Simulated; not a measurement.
# SiO2: stress in a strained cell, part 2 of 2

SiO2 is deformed so: zz strain of +1 %. What stress and forces result, by LAPW, PAW and all-electron datasets made for the crystal?

DFT PBEsol; a database cell (COD). «Crystal datasets» are all-electron PAW datasets made for this crystal. Earlier steps stand in the parts before.

## 5. All-electron PAW on datasets made for the crystal

Contents of input.yaml:

```yaml
crystal:
  lattice:
    - [-2.37405, 2.37405, 3.78144]
    - [2.37405, -2.37405, 3.78144]
    - [2.37405, 2.37405, -3.78144]
  atoms:
    - { symbol: Si, position: [0.0, 0.0, 0.0] }
    - { symbol: Si, position: [0.75, 0.25, 0.5] }
    - { symbol: O, position: [0.99838, 0.625, 0.87338] }
    - { symbol: O, position: [0.375, 0.24838, 0.37338] }
    - { symbol: O, position: [0.75162, 0.125, 0.12662] }
    - { symbol: O, position: [0.875, 0.00162, 0.62662] }
kpoints:
  mp_grid: { grid: [7, 7, 7] }
scf:
  occupations: { method: fermi_dirac, width: 0.03 }
hamiltonian:
  xc: pbesol
  pseudopotentials: { kind: all_electron, datasets: crystal }
output:
  forces: true
  stress: true
  eigenvalues: true
  efg: { contact_densities: true }
```

Launch:

```
> dft run input.yaml --threads 2 --pin off --max-ram 8192MiB --backend cpu --events-out ev --progress --plain --runs-dir out
```

The log of the run:

```text
hamiltonian.pseudopotentials.datasets: crystal makes datasets for this crystal and solves the spheres of its atoms anew in each pass: cutoff 540.0 eV, the density's 2700.0 eV; for an error of 0.50 meV an atom under PBE, 3.0 meV for the cell; an energy difference from a run of another recipe may be off by several times the error for the cell, under r2SCAN by more, where some 0.1 meV an atom stays at smaller errors; O in spheres of 0.857 Å, 6 of its electrons in bands; Si in spheres of 0.767 Å, 4 of its electrons in bands, 8 on its site; only band paths and densities of states list, in semicore columns, the levels of the semicore shells that are solved separately: 2s of Si, 2p of Si
Engine: dft
Pseudopotentials: kind: all_electron
Pseudopotential: Si, paw, valence charge 12, recommended cutoff 540 eV (normal), Koelling and Harmon's equation, gaussian nucleus
Pseudopotential: O, paw, valence charge 6, recommended cutoff 540 eV (normal), Koelling and Harmon's equation, gaussian nucleus
Functional definition: PBEsol
  exchange = pbesol_x
  correlation = pbesol_c
Crystal: 6 atoms, lattice volume = 85.250 Å³
Basis set: ecut = 540 eV, 2423 PW (Γ), exchange–correlation on 90×90×90 points (8 copies of the dense FFT grid, shifted against one another)
Bands: 22, of which v1, the nominal top of the filled ones, is band 16 counted from 1 (15 counted from 0)
Symmetry: 8 space group operations
Space group: I-42d (ITA 122), of the structure as read, at distance tolerance 4.4e-5 Å
k-points: 40 of 343 (time reversal used)
Non-local potential: Si, projectors of the file, l = 0: 1, l = 1: 1
Non-local potential: O, projectors of the file, l = 0: 1, l = 1: 2
PAW form: soft (Blöchl's): semilocal exchange-correlation on the pseudo side does not see the compensation charge
PAW one-centre angular grid: Si, 110 points (default); XC on its mesh's 1807 points in the sphere
PAW one-centre angular grid: O, 110 points (default); XC on its mesh's 1893 points in the sphere
Initial density: superposition of atomic densities (neutral atoms: chi_scale 0, normalization atom)
Initial wavefunctions: pseudopotential atomic-orbital guess
Functional: x = pbesol(κ = 0.804, μ = 0.12345679012345678), c = pbesol(β = 0.046)
iter 1 solved again at ethr=6.05e-2 eV; its pass at ethr=1.00e-1 eV (dr2=1.94e1 eV) is discarded
SCF iter   1: F=—  HF=-23935.273384 eV  |F-HF|=—  |Δ(HF+E_count)|=         —  Δρ=1.58e-1  dr2=1.87e1  ethr=6.05e-2  ⟨swp⟩=2.0  Hψ=5130  notcnv=0
preconditioner: auto → none  [insulator: Δε(μ)=7.666 eV  Ē_g=18.071 eV  σ=0.030 eV  W_gap=1.00  n_scr=14 (ndim 8)  ℏωp=22.8 eV  f_vac=0.093  D(μ)=0.00/eV (n_scr^D=0)  ε∞_Penn≈2.6]
SCF iter   2: F=—  HF=-23930.579167 eV  |F-HF|=—  |Δ(HF+E_count)|=    4.69e0  Δρ=7.81e-2  dr2=2.31e0  ethr=5.86e-2  ⟨swp⟩=3.8  Hψ=2611  notcnv=0  defer=1
iter 3 solved again at ethr=5.26e-4 eV; its pass at ethr=7.22e-3 eV (dr2=1.68e-1 eV) is discarded
SCF iter   3: F=—  HF=-23929.936427 eV  |F-HF|=—  |Δ(HF+E_count)|=   6.43e-1  Δρ=2.00e-2  dr2=1.66e-1  ethr=5.26e-4  ⟨swp⟩=3.0  Hψ=4209  notcnv=0  defer=11
SCF iter   4: F=—  HF=-23929.946824 eV  |F-HF|=—  |Δ(HF+E_count)|=   1.04e-2  Δρ=1.82e-3  dr2=2.57e-3  ethr=5.18e-4  ⟨swp⟩=2.4  Hψ=1778  notcnv=0  defer=12
SCF iter   5: F=—  HF=-23929.948391 eV  |F-HF|=—  |Δ(HF+E_count)|=   1.57e-3  Δρ=4.66e-4  dr2=1.33e-4  ethr=8.03e-6  ⟨swp⟩=4.4  Hψ=2539  notcnv=0  defer=14
SCF iter   6: F=—  HF=-23929.948379 eV  |F-HF|=—  |Δ(HF+E_count)|=   1.14e-5  Δρ=1.56e-4  dr2=7.19e-6  ethr=4.17e-7  ⟨swp⟩=3.1  Hψ=2049  notcnv=0  defer=4
SCF iter   7: F=—  HF=-23929.948386 eV  |F-HF|=—  |Δ(HF+E_count)|=   6.29e-6  Δρ=2.08e-5  dr2=2.63e-7  ethr=2.25e-8  ⟨swp⟩=3.0  Hψ=2047  notcnv=0  defer=2
SCF iter   8: F=-23929.948386 eV  HF=-23929.948386 eV  |F-HF|=2.77e-8  |Δ(HF+E_count)|=   1.77e-7  Δρ=7.67e-6  dr2=3.62e-8  ethr=8.20e-10  ⟨swp⟩=3.0  Hψ=2142  notcnv=0  defer=2
SCF 1 converged in 8 iterations: F = -23929.948381 eV  dr2 = 3.62e-8
  Residual-converged pass: ⟨swp⟩=4.0  Hψ=2269  notcnv=0  max |occ|·‖R‖ = 6.6e-6 eV (tolerance 6.7e-6 eV)  dr2=4.04e-8  dr2_onsite=1.94e-8  max |Δocc| = 0.0e0
SCF converged after 8 iterations
Free energy (F): -23929.948381 eV
Harris-Foulkes:  -23929.948381 eV  (|F-HF|=2.77e-8)
Internal energy: -23929.948381 eV  (E = F + TS)
E sigma→0 (E₀):  -23929.948381 eV
Past the cutoff: the bands carry plane waves up to 1.75 times it, of which those up to 1.5 times it add -0.000108 eV an atom, each by itself; the spheres take 0.000138 eV an atom off the energy for waves past 1.75 times it
By the cutoff:   a pressure is off by up to 0.006 GPa (1.2 times the spheres' own share and the shells' term, over an atom's volume, and 0.004 GPa: a bound that held against runs at twice the plane waves)
Past the cutoffs: a stress includes 0.0038 GPa for waves and charges beyond them, in addition to the slope of what the spheres take
In the spheres:  the bands' charges fall short by 1.2e-7 e at most (sound up to 1e-3), those of shells solved beside the bands by 1.8e-7 e (sound up to 5e-4)
Fermi energy:    4.628481 eV
--- Per-component energies (eV) ---
  The terms above E_closure are by the made datasets' own strengths, without shells solved beside the bands.
--- Forces (eV/Å), atoms counted from 1 ---
  atom   1  Si     0.00000000     0.00000000    -0.00000000
  atom   2  Si    -0.00000000    -0.00000000     0.00000000
  atom   3  O      0.00000000    -0.12444909     0.00000000
  atom   4  O     -0.12444909     0.00000000    -0.00000000
  atom   5  O      0.00000000     0.12444909    -0.00000000
  atom   6  O      0.12444909     0.00000000    -0.00000000
  max |Σ_I F_I| component: 1.11e-16 eV/Å
--- Stress (GPa, compression-positive) ---
        0.197138      -0.000000       0.000000
       -0.000000       0.197138      -0.000000
        0.000000      -0.000000      -2.508380
  P = ⅓ Tr σ = -0.7047 GPa (-7.047 kbar)
  It holds what live shells' own plane waves past their cutoff add
--- PAW observables at the nuclei: V_zz in 10²¹ V/m², potentials from the cell's mean, atoms counted from 1 ---
  atom   1  Si V_zz =    -0.741887   η = 0.0000   by run symmetry: allowed
            electrostatic potential = -1352.438891 V   contact ρ = 12761.205612 e/Å³
  atom   2  Si V_zz =    -0.741887   η = 0.0000   by run symmetry: allowed
            electrostatic potential = -1352.438891 V   contact ρ = 12761.205612 e/Å³
  atom   3  O  V_zz =    +8.696243   η = 0.3313   by run symmetry: allowed
            electrostatic potential = -616.767716 V   contact ρ = 2140.899035 e/Å³
  atom   4  O  V_zz =    +8.696243   η = 0.3313   by run symmetry: allowed
            electrostatic potential = -616.767716 V   contact ρ = 2140.899035 e/Å³
  atom   5  O  V_zz =    +8.696243   η = 0.3313   by run symmetry: allowed
            electrostatic potential = -616.767716 V   contact ρ = 2140.899035 e/Å³
  atom   6  O  V_zz =    +8.696243   η = 0.3313   by run symmetry: allowed
            electrostatic potential = -616.767716 V   contact ρ = 2140.899035 e/Å³
--- Band table (eV; the first three rows and the last of 40) ---
  k-point 0: bands = ["-17.3417", "-15.2430", "-15.1965", "-15.1965", "-7.1644", "-3.6116", "-3.6116", "-3.3700", "-0.8116", "-0.3950", "0.2845", "0.2845", "0.3091", "0.5667", "1.6334", "1.6334", "7.5328", "10.1709", "12.7150", "12.7150"]
  k-point 1: bands = ["-17.2526", "-15.3328", "-15.2488", "-15.2110", "-6.9732", "-3.8253", "-3.5174", "-3.2341", "-0.8933", "-0.3105", "-0.0234", "0.2193", "0.3024", "0.7126", "1.5929", "1.6011", "8.0091", "10.4912", "12.0186", "12.5571"]
  k-point 2: bands = ["-16.9966", "-15.6823", "-15.2688", "-15.2441", "-6.4543", "-4.2933", "-3.2770", "-3.0457", "-1.0633", "-0.4969", "-0.1766", "-0.0446", "0.4289", "0.9103", "1.5038", "1.5128", "9.1544", "11.2433", "11.4767", "12.0556"]
  k-point 39: bands = ["-16.4731", "-16.3797", "-15.2426", "-15.2263", "-5.2556", "-5.0396", "-3.0689", "-3.0027", "-0.9458", "-0.6773", "-0.4299", "-0.0052", "0.1098", "0.2845", "1.4712", "1.5275", "10.5776", "10.6833", "11.0297", "11.2329"]
```

It took 20 s on 2 threads of Intel Xeon Platinum 8375C at 2.90GHz (Ice Lake), shared host; peak memory 0.99 GiB.

In short: pressure -0.70 GPa; gap on the k mesh 5.90 eV (an odd mesh misses the zone boundary); largest force 0.124 eV/Å; Vzz Si1 -0.74 (η = 0.00), O3 8.70 (η = 0.33) (10²¹ V/m²).

## 6. Stress and forces compared

Stress (GPa, compression positive):

| method | xx | yy | zz | yz | xz | xy |
| --- | --- | --- | --- | --- | --- | --- |
| LAPW | 0.20 | 0.20 | -2.51 | 0.00 | 0.00 | 0.00 |
| PAW | 0.26 | 0.26 | -2.43 | 0.00 | 0.00 | 0.00 |
| crystal datasets | 0.20 | 0.20 | -2.51 | 0.00 | 0.00 | 0.00 |

Forces (eV/Å):

```
atom  LAPW x  LAPW y  LAPW z   PAW x   PAW y  PAW z  crystal datasets x  crystal datasets y  crystal datasets z
 Si1   0.000   0.000   0.000   0.000   0.000  0.000               0.000               0.000               0.000
 Si2   0.000   0.000   0.000   0.000   0.000  0.000               0.000               0.000               0.000
  O3   0.000  -0.125   0.000   0.000  -0.119  0.000               0.000              -0.124               0.000
  O4  -0.125   0.000   0.000  -0.119   0.000  0.000              -0.124               0.000               0.000
  O5   0.000   0.125   0.000   0.000   0.119  0.000               0.000               0.124               0.000
  O6   0.125   0.000   0.000   0.119   0.000  0.000               0.124               0.000               0.000
```

| method | pressure (GPa) | gap on the k mesh (eV) | largest force (eV/Å) | Vzz Si1 (10²¹ V/m²) | Vzz O3 (10²¹ V/m²) | SCF cycles, all passes |
| --- | --- | --- | --- | --- | --- | --- |
| LAPW | -0.71 | 5.90 | 0.125 | – | – | 8 |
| PAW | -0.64 | 5.89 | 0.119 | -0.75 | 8.95 | 6 |
| crystal datasets | -0.70 | 5.90 | 0.124 | -0.74 | 8.70 | 8 |

## 7. What came out

The summary covers parts 1 to 2.

```
                                 quantity                                              value
                                 pressure  LAPW -0.71, PAW -0.64, crystal datasets -0.70 GPa
largest shear or deviatoric stress (LAPW)                                           1.80 GPa
```

What this shows: The largest part of the stress beyond the pressure is 1.80 GPa in size, in the zz component; the atoms are carried along and not relaxed. No run of the undeformed cell stands beside it, so the pressure holds what the given cell had before the change. PAW: stress within 0.08 GPa of LAPW, forces within 5 meV/Å. Crystal datasets: stress within 0.01 GPa of LAPW, forces within 1 meV/Å.
